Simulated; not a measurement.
**VPt3: trial inputs**

Aim: change settings of a sound input for VPt3 at random, sound and unsound, see how each run ends, and step back from each failure until it runs.

Program: an electronic-structure code. Level of theory: DFT PBE, scalar-relativistic, plane waves, PAW for the reference; the trials change it, as their inputs show. These are calculated values, not measurements.

3 further runs of the same task are left out: 1 for a known fault of the program, 1 that didn't finish, 1 set aside as unsound or not needed.

### Step 1. The structure to begin with

It takes space group Pm-3m (No. 221, cubic). The conventional cell has a = 3.870 Å, b = 3.870 Å, c = 3.870 Å, α = 90.00°, β = 90.00°, γ = 90.00°. V (site symmetry m-3m) has 12 Pt at 2.74 Å as nearest neighbours. Pt (site symmetry 4/mmm) has 4 V at 2.74 Å and 8 Pt at 2.74 Å as nearest neighbours.

Coordinates:

```
CELL_PARAMETERS angstrom
3.87000 0.00000 0.00000
0.00000 3.87000 0.00000
0.00000 0.00000 3.87000
ATOMIC_POSITIONS crystal
V 0.00000 0.00000 0.00000
Pt 0.00000 0.50000 0.50000
Pt 0.50000 0.00000 0.50000
Pt 0.50000 0.50000 0.00000
```

Source of the structure: the Crystallography Open Database. It is taken as it stands there.

### Step 2. The reference input

Contents of input.yaml:

```yaml
crystal:
  lattice:
    - [3.87, 0.0, 0.0]
    - [0.0, 3.87, 0.0]
    - [0.0, 0.0, 3.87]
  atoms:
    - { symbol: V, position: [0.0, 0.0, 0.0], spin: 2.0 }
    - { symbol: Pt, position: [0.0, 0.5, 0.5] }
    - { symbol: Pt, position: [0.5, 0.0, 0.5] }
    - { symbol: Pt, position: [0.5, 0.5, 0.0] }
basis:
  ecutwfc: 420
kpoints:
  mp_grid: { grid: [4, 4, 4] }
hamiltonian:
  xc: pbe
scf:
  occupations: { method: gaussian, width: 0.1 }
  lower_state_search: "off"
output:
  forces: true
  stress: true
  eigenvalues: true
  populations: true
magnetization:
  spin_polarized: true
```

Its results, from an earlier run: -10120.7908 eV/atom at zero smearing, pressure 9.88 GPa, largest force 0.000 eV/Å, no gap on the mesh, site moments V +1.39 μB, in 15 SCF cycles and 9.7 s.

Settings here are deliberately varied, not converged. Energies are extrapolated to zero smearing. Many trials also carry a cap on SCF cycles, which stays when other changes are undone.

### Step 3. Trial 1

input.yaml: that of step 2 with these lines changed.

```diff
@@ -6,3 +6,3 @@
   atoms:
-    - { symbol: V, position: [0.0, 0.0, 0.0], spin: 2.0 }
+    - { symbol: V, position: [0.0, 0.0, 0.0], spin: 1.53 }
     - { symbol: Pt, position: [0.0, 0.5, 0.5] }
@@ -15,3 +15,4 @@
 hamiltonian:
-  xc: pbe
+  xc: blyp
+  dispersion: d3bj
 scf:
@@ -19,2 +20,3 @@
   lower_state_search: "off"
+  n_extra_bands: 12
 output:
```

The run is started by

```sh
$ dft run input.yaml --threads 1 --pin off --max-ram 1331MiB --backend cpu --events-out ev --progress --plain --runs-dir out
```

The program printed (excerpt; [...] marks lines left out):

```text
[...]
SCF converged after 17 iterations
Magnetization: 1.3406 μB (34.1703 up, 32.8297 down)
Absolute magnetization: 1.6824 μB (∫|ρ↑−ρ↓|, with the PAW one-centre terms)
Spin contamination: 0.0671 ħ² per cell (⟨S²⟩ above its minimum at these occupations)
Per-site moments (μB) at R_I (Å): [(1.3804978859958925, 1.1288075878166748), (-0.04163112166957438, 1.1288075878166748), (-0.04163112166957379, 1.1288075878166748), (-0.04163112166957422, 1.1288075878166748)]
Free energy (F): -40574.568861 eV
[...]
E sigma→0 (E₀):  -40574.562078 eV
Entropy (-TS):   -0.013566 eV (-3.392 meV/atom)
Fermi energy:    23.234955 eV
[...]
--- Forces (eV/Å), atoms counted from 1 ---
  atom   1  V     -0.00000000    -0.00000000     0.00000000
  atom   2  Pt     0.00000000     0.00000000     0.00000000
  atom   3  Pt    -0.00000000    -0.00000000    -0.00000000
  atom   4  Pt     0.00000000     0.00000000     0.00000000
[...]
--- Stress (GPa, compression-positive) ---
        2.374784       0.000000       0.000000
       -0.000000       2.374784       0.000000
        0.000000       0.000000       2.374784
  P = ⅓ Tr σ = 2.3748 GPa (23.748 kbar)
--- Band table (eV; the first three rows and the last of 20) ---
[...]
--- Löwdin populations: 4 sites ---
  site symbol       q [e]    m [muB]
     0      V     12.6720     1.5269
     1     Pt     17.9023    -0.0597
     2     Pt     17.9023    -0.0597
     3     Pt     17.9023    -0.0597
  spilling = 0.009269 (of n_electrons = 67.000000)
```

It took 12 s on 1 thread of an x86-64 CPU, shared host; peak memory 0.37 GiB.

The run converges in 17 SCF iterations on 10 irreducible k-points: pressure 2.37 GPa, no gap on the mesh, cell moment 1.34 μB.

### Step 4. Trial 2

input.yaml: that of step 2 with these lines changed.

```diff
@@ -6,3 +6,3 @@
   atoms:
-    - { symbol: V, position: [0.0, 0.0, 0.0], spin: 2.0 }
+    - { symbol: V, position: [0.0, 0.0, 0.0], spin: 1.53 }
     - { symbol: Pt, position: [0.0, 0.5, 0.5] }
@@ -19,4 +19,5 @@
   lower_state_search: "off"
+  n_extra_bands: 12
 output:
-  forces: true
+  forces: false
   stress: true
```

The run is started by

```sh
$ dft run input.yaml --threads 1 --pin off --max-ram 1331MiB --backend cpu --events-out ev --progress --plain --runs-dir out
```

The program printed:

```text
Warning: RAYON_NUM_THREADS=1 ignored (pool sized by the plan → 1); use --threads N
scf.n_extra_bands = 12 over 34 filled bands (N_el = 67.0): the run solves 46 bands
Engine: dft, x86_64-unknown-linux-gnu
Pseudopotentials: kind: paw
Pseudopotential: V, paw, valence charge 13, recommended cutoff 420 eV (normal), V.paw
Pseudopotential: Pt, paw, valence charge 18, recommended cutoff 420 eV (normal), Pt.paw
Functional definition: PBE
  parameter kappa = 0.804
  parameter beta = 0.06672455060314922
  exchange = pbe_x(kappa = kappa, mu = beta*pi^2/3)
  correlation = pbe_c(beta = beta)
Crystal: 4 atoms, lattice volume = 57.961 Å³
Basis set: ecut = 420 eV, 1141 PW (Γ)
Bands: 46, of which v1, the nominal top of the filled ones, is band 34 counted from 1 (33 counted from 0)
Symmetry: 48 space group operations
Space group: Pm-3m (ITA 221), of the structure as read, at distance tolerance 3.9e-5 Å
Magnetic group: BNS 221.92 (UNI 1594), of the structure as read, at distance tolerance 3.9e-5 Å
k-points: 10 of 64
Non-local potential: V, projectors of the file, l = 0: 3, l = 1: 2, l = 2: 3, l = 3: 1
Non-local potential: Pt, projectors of the file, l = 0: 3, l = 1: 2, l = 2: 2, l = 3: 1
PAW form: soft (Blöchl's): semilocal exchange-correlation on the pseudo side does not see the compensation charge
PAW one-centre angular grid: V, 590 points (default); XC on 64 Gauss nodes
PAW one-centre angular grid: Pt, 590 points (default); XC on 64 Gauss nodes
Initial density: superposition of atomic densities (chi_scale 0.1, normalization cell, long waves kept (reshape's long-wave potential 0.00 eV rms))
Starting moments: Σ|m| = 1.53 μB on 1 of 4 sites
Initial wavefunctions: pseudopotential atomic-orbital guess
Functional: x = pbe(κ = 0.804, μ = 0.2195149727645171), c = pbe(β = 0.06672455060314922)
SCF iter   1: F=—  HF=-40493.913425 eV  |F-HF|=—  |Δ(HF+E_count)|=         —  Δρ=2.22e-1 (↑1.79e-1 ↓2.22e-1)  dr2=1.61e2  dr2_m=3.14e-1  M=1.031 μB ∫|m|=1.080 μB  β_m=0.30  ethr=3.10e-3  ⟨swp⟩=5.2  Hψ=3014  notcnv=0  defer=14
preconditioner: auto → Kerker (q_TF=auto, 2.795 Å⁻¹)  [metal: Δε(μ)=0.019 eV  Ē_g=9.623 eV  σ=0.100 eV  W_gap=0.11  n_scr=18 (ndim 8)  ℏωp=28.9 eV  f_vac=0.000  D(μ)=6.45/eV (n_scr^D=80)]
spin=Collinear: Kerker preconditioning applied to the charge; magnetization (m = ρ↑ − ρ↓) channel mixes plain (no charge-response kernel on spin).
SCF iter   2: F=—  HF=-40487.161798 eV  |F-HF|=—  |Δ(HF+E_count)|=    6.75e0  Δρ=1.41e-1 (↑1.41e-1 ↓6.58e-2)  dr2=2.81e1  dr2_m=8.00e-1  M=0.630 μB ∫|m|=0.648 μB  β_m=0.30  ethr=3.10e-3  ⟨swp⟩=3.7  Hψ=2016  notcnv=0  defer=88
SCF iter   3: F=—  HF=-40483.974792 eV  |F-HF|=—  |Δ(HF+E_count)|=    3.19e0  Δρ=5.64e-2 (↑5.64e-2 ↓3.80e-2)  dr2=4.70e0  dr2_m=6.16e-2  M=0.961 μB ∫|m|=1.028 μB  β_m=0.30  ethr=3.10e-3  ⟨swp⟩=2.5  Hψ=1689  notcnv=0  defer=84
SCF iter   4: F=—  HF=-40487.466245 eV  |F-HF|=—  |Δ(HF+E_count)|=    3.49e0  Δρ=1.71e-1 (↑1.71e-1 ↓1.61e-1)  dr2=9.39e1  dr2_m=1.73e-2  M=1.058 μB ∫|m|=1.082 μB  β_m=1.00  ethr=3.10e-3  ⟨swp⟩=3.5  Hψ=2039  notcnv=0  defer=86
SCF iter   5: F=—  HF=-40483.445095 eV  |F-HF|=—  |Δ(HF+E_count)|=    4.02e0  Δρ=3.87e-2 (↑3.87e-2 ↓3.58e-2)  dr2=4.47e0  dr2_m=1.01e-2  M=0.869 μB ∫|m|=0.955 μB  β_m=1.00  ethr=3.10e-3  ⟨swp⟩=3.1  Hψ=1967  notcnv=0  defer=88
SCF iter   6: F=—  HF=-40483.466878 eV  |F-HF|=—  |Δ(HF+E_count)|=   2.18e-2  Δρ=6.20e-2 (↑6.20e-2 ↓2.27e-2)  dr2=5.86e0  dr2_m=2.79e-1  M=1.408 μB ∫|m|=1.538 μB  β_m=1.00  ethr=3.10e-3  ⟨swp⟩=2.2  Hψ=1587  notcnv=0  defer=96
SCF iter   7: F=—  HF=-40483.207969 eV  |F-HF|=—  |Δ(HF+E_count)|=   2.59e-1  Δρ=2.43e-2 (↑2.43e-2 ↓1.42e-2)  dr2=1.16e0  dr2_m=1.49e-2  M=1.377 μB ∫|m|=1.613 μB  β_m=1.00  ethr=3.10e-3  ⟨swp⟩=2.0  Hψ=1119  notcnv=0  defer=90
SCF iter   8: F=—  HF=-40483.156550 eV  |F-HF|=—  |Δ(HF+E_count)|=   5.14e-2  Δρ=6.39e-3 (↑6.39e-3 ↓5.41e-3)  dr2=8.91e-2  dr2_m=6.95e-4  M=1.326 μB ∫|m|=1.621 μB  β_m=0.30  ethr=1.72e-3  ⟨swp⟩=2.0  Hψ=1024  notcnv=0  defer=90
Mixer restart at iter 8: flushing history
spin-set hold released at iteration 8 (site moments contracting): the magnetisation degrees of freedom join the quasi-Newton model from the next iteration; the mixer history was flushed
SCF iter   9: F=—  HF=-40483.161381 eV  |F-HF|=—  |Δ(HF+E_count)|=   4.83e-3  Δρ=3.08e-3 (↑2.39e-3 ↓3.08e-3)  dr2=6.72e-3  dr2_m=5.34e-4  M=1.319 μB ∫|m|=1.615 μB  β_m=0.34  ethr=1.33e-4  ⟨swp⟩=2.0  Hψ=1018  notcnv=0  defer=90
SCF iter  10: F=—  HF=-40483.165917 eV  |F-HF|=—  |Δ(HF+E_count)|=   4.54e-3  Δρ=2.46e-3 (↑2.46e-3 ↓2.02e-3)  dr2=4.92e-3  dr2_m=5.84e-4  M=1.330 μB ∫|m|=1.644 μB  β_m=0.41  ethr=1.00e-5  ⟨swp⟩=1.3  Hψ=851  notcnv=0  defer=90
SCF iter  11: F=—  HF=-40483.170424 eV  |F-HF|=—  |Δ(HF+E_count)|=   4.51e-3  Δρ=1.32e-3 (↑1.32e-3 ↓1.07e-3)  dr2=6.25e-4  dr2_m=4.60e-4  M=1.343 μB ∫|m|=1.685 μB  β_m=0.79  ethr=7.34e-6  ⟨swp⟩=1.3  Hψ=849  notcnv=0  defer=90
SCF iter  12: F=—  HF=-40483.171300 eV  |F-HF|=—  |Δ(HF+E_count)|=   8.75e-4  Δρ=3.82e-4 (↑3.82e-4 ↓2.74e-4)  dr2=3.17e-4  dr2_m=7.82e-6  M=1.349 μB ∫|m|=1.723 μB  β_m=0.84  ethr=9.33e-7  ⟨swp⟩=2.0  Hψ=1308  notcnv=0  defer=90
SCF iter  13: F=—  HF=-40483.171272 eV  |F-HF|=—  |Δ(HF+E_count)|=   2.71e-5  Δρ=5.59e-5 (↑3.61e-5 ↓5.59e-5)  dr2=1.03e-6  dr2_m=9.32e-7  M=1.350 μB ∫|m|=1.727 μB  β_m=0.92  ethr=4.73e-7  ⟨swp⟩=1.2  Hψ=836  notcnv=0  defer=90
SCF iter  14: F=—  HF=-40483.171290 eV  |F-HF|=—  |Δ(HF+E_count)|=   1.77e-5  Δρ=1.83e-5 (↑1.83e-5 ↓1.55e-5)  dr2=8.75e-7  dr2_m=2.33e-9  M=1.351 μB ∫|m|=1.728 μB  β_m=0.96  ethr=1.54e-9  ⟨swp⟩=2.0  Hψ=1267  notcnv=0  defer=90
SCF iter  15: F=-40483.171290 eV  HF=-40483.171290 eV  |F-HF|=1.34e-9  |Δ(HF+E_count)|=   4.80e-8  Δρ=2.79e-6 (↑2.79e-6 ↓2.31e-6)  dr2=4.96e-9  dr2_m=1.57e-9  M=1.351 μB ∫|m|=1.728 μB  ethr=1.49e-10  ⟨swp⟩=8.0  Hψ=3700  notcnv=0
SCF 1 converged in 15 iterations: F = -40483.171290 eV  dr2 = 4.96e-9
SCF converged after 15 iterations
Magnetization: 1.3505 μB (34.1753 up, 32.8247 down)
Absolute magnetization: 1.7319 μB (∫|ρ↑−ρ↓|, with the PAW one-centre terms)
Spin contamination: 0.0738 ħ² per cell (⟨S²⟩ above its minimum at these occupations)
Per-site moments (μB) at R_I (Å): [(1.3946002422560693, 1.1288075878166748), (-0.049213431369209894, 1.1288075878166748), (-0.0492134313692095, 1.1288075878166748), (-0.049213431369209824, 1.1288075878166748)]
Free energy (F): -40483.171290 eV
Harris-Foulkes:  -40483.171290 eV  (|F-HF|=1.34e-9)
Internal energy: -40483.155179 eV  (E = F + TS)
E sigma→0 (E₀):  -40483.163234 eV
Entropy (-TS):   -0.016111 eV (-4.028 meV/atom)
Fermi energy:    22.752002 eV
--- Per-component energies (eV) ---
  E_band       = -529.238617
  E_kinetic    = 2252.269173
  E_local      = -5292.503287  (includes V_loc(G=0)·N_el)
  E_nonlocal   = 550.853237
  E_hartree    = 2050.620180
  E_xc         = -918.966296
  E_vxc        = -1078.161444  (∫ρ·V_xc dr)
  E_paw        = -29474.246100  (= ΣΔE_a)
  E_vpaw       = -1062.939525  (= ΣTr[D̂ρ^β])
  E_aug_tail   = 0.000788  (compensation charges beyond the density's cutoff)
  E_ewald      = -9651.182873
  E_smearing   = -0.016111  (= −TS)
  E_closure    = -0.000000  (closes the sum)
  Σ components = -40483.171290   (vs F -40483.171290, Δ=0.00e0)
--- Stress (GPa, compression-positive) ---
        9.881833      -0.000000       0.000000
       -0.000000       9.881833      -0.000000
        0.000000      -0.000000       9.881833
  P = ⅓ Tr σ = 9.8818 GPa (98.818 kbar)
--- Band table (eV; the first three rows and the last of 20) ---
  k-point 0 ↑: bands = ["-76.2421", "-76.2016", "-76.2016", "-42.7752", "-30.6381", "-30.6381", "-30.6381", "-30.4021", "-30.4021", "-30.4021", "-30.2707", "-30.2707", "-30.2707", "-16.6005", "-16.6005", "-16.6005", "12.4744", "15.2289", "15.7494", "15.7494", "16.0042", "16.0042", "16.0042", "19.1952", "19.1952", "19.1952", "21.1549", "21.1549", "22.4613", "22.9947", "22.9947", "22.9947", "23.3655", "23.3655", "24.0455", "24.0455", "24.0455", "24.3793", "24.3793", "24.3793", "31.3428", "31.3428", "34.1508", "34.1508", "34.1508", "34.3481"]
  k-point 1 ↑: bands = ["-76.2369", "-76.2068", "-76.2016", "-42.7753", "-30.6091", "-30.6091", "-30.5863", "-30.4117", "-30.4117", "-30.4041", "-30.3266", "-30.2906", "-30.2906", "-16.6092", "-16.6024", "-16.6024", "13.2843", "15.7190", "15.9952", "16.2951", "16.4105", "16.5163", "16.5163", "18.7305", "19.4029", "19.4029", "20.4833", "20.7756", "20.7756", "21.2581", "21.5857", "21.7034", "22.8995", "22.9175", "22.9175", "22.9966", "23.0709", "24.0417", "27.4440", "27.4440", "30.5925", "31.8216", "33.4056", "33.4056", "33.8381", "34.7781"]
  k-point 2 ↑: bands = ["-76.2286", "-76.2151", "-76.2016", "-42.7754", "-30.5708", "-30.5708", "-30.4608", "-30.4564", "-30.4311", "-30.4311", "-30.4062", "-30.3100", "-30.3100", "-16.6179", "-16.6043", "-16.6043", "14.7420", "15.8418", "16.4661", "16.7456", "17.4476", "17.6939", "17.6939", "18.1139", "18.3999", "18.3999", "19.2989", "19.6878", "20.2262", "20.2262", "20.3346", "21.5476", "22.0157", "22.0157", "22.2760", "22.7829", "22.9986", "24.0388", "30.0422", "30.5413", "30.5413", "31.1982", "31.1982", "31.4219", "33.5556", "34.9538"]
  k-point 9 ↓: bands = ["-76.2388", "-76.2388", "-76.2388", "-41.3424", "-30.7888", "-30.6250", "-30.6250", "-30.6250", "-30.3210", "-30.3210", "-30.3088", "-30.3088", "-30.3088", "-15.1922", "-15.1922", "-15.1922", "15.3404", "15.3404", "15.3404", "15.6950", "18.3262", "18.3262", "18.3262", "19.2384", "19.2384", "19.2384", "19.9547", "19.9547", "21.8850", "22.2012", "22.2012", "22.2012", "22.4902", "22.4902", "22.4902", "24.1836", "24.1836", "24.1836", "24.7220", "24.7220", "28.6101", "28.6101", "28.6101", "31.9317", "36.9587", "37.1025"]
--- Löwdin populations: 4 sites ---
  site symbol       q [e]    m [muB]
     0      V     12.6636     1.5520
     1     Pt     17.8869    -0.0667
     2     Pt     17.8869    -0.0667
     3     Pt     17.8869    -0.0667
  spilling = 0.010084 (of n_electrons = 67.000000)
```

Run time: 9.3 s. Hardware: 1 thread of an x86-64 CPU, shared host; peak memory 0.36 GiB.

The run converges in 15 SCF iterations on 10 irreducible k-points: the reference's energy to 0.01 meV per atom, pressure 9.88 GPa, no gap on the mesh, cell moment 1.35 μB.

### Step 5. Trial 3

Contents of input.yaml:

```yaml
crystal:
  lattice:
    - [3.87, 0.0, 0.0]
    - [0.0, 3.87, 0.0]
    - [0.0, 0.0, 3.87]
  atoms:
    - { symbol: V, position: [0.0, 0.0, 0.0], spin: 1.53 }
    - { symbol: Pt, position: [0.0, 0.5, 0.5] }
    - { symbol: Pt, position: [0.5, 0.0, 0.5] }
    - { symbol: Pt, position: [0.5, 0.5, 0.0] }
basis:
  ecutwfc: "24 Ry"
kpoints:
  mp_grid: { grid: [4, 4, 4] }
hamiltonian:
  xc: pbe
scf:
  occupations: { method: fixed, width: 0.1 }
  lower_state_search: "off"
  max_iter: 100
output:
  forces: true
  stress: true
  eigenvalues: true
  populations: true
magnetization:
  spin_polarized: true
relax:
  adjacent_minimum: "off"
  f_tol: 0.02
elastic: {}
```

The run is started by

```sh
$ dft run input.yaml --threads 1 --pin off --max-ram 1331MiB --backend cpu --events-out ev --progress --plain --runs-dir out
```

The program printed:

```text
Error: YAML parse error: relax, elastic: an input makes one kind of run: give each of these sections an input of its own (the manual's quickstart, § A run on a saved structure, says how one follows another)
```

Wall time 0.03 s (1 thread, shared host); peak memory 0.05 GiB.

The program refuses the input.

### Step 6. Trial 3, with the task set back

input.yaml: that of step 5 with these lines changed.

```diff
@@ -27,5 +27 @@
   spin_polarized: true
-relax:
-  adjacent_minimum: "off"
-  f_tol: 0.02
-elastic: {}
```

The run is started by

```sh
$ dft run input.yaml --threads 1 --pin off --max-ram 1331MiB --backend cpu --events-out ev --progress --plain --runs-dir out
```

The program printed:

```text
Error: inconsistent input (scf.occupations.method, magnetization): a σ = 0 step fill (method: fixed, or a smearing width below the step floor) cannot realise an odd electron count (67) without a locked total moment — the per-k integer fill puts the same N_el/2 bands in each spin channel; set magnetization.spin_polarized: true with magnetization.spin_locking.lock_magnetization: hard and an odd magnetization.initial_magnetization (the unpaired electron then fills one channel), or use a smearing method with a finite width, such as fermi_dirac
```

It took 0.22 s on 1 thread, shared host; peak memory 0.08 GiB.

The program refuses the input.

(Continued in part 2 of 3.)
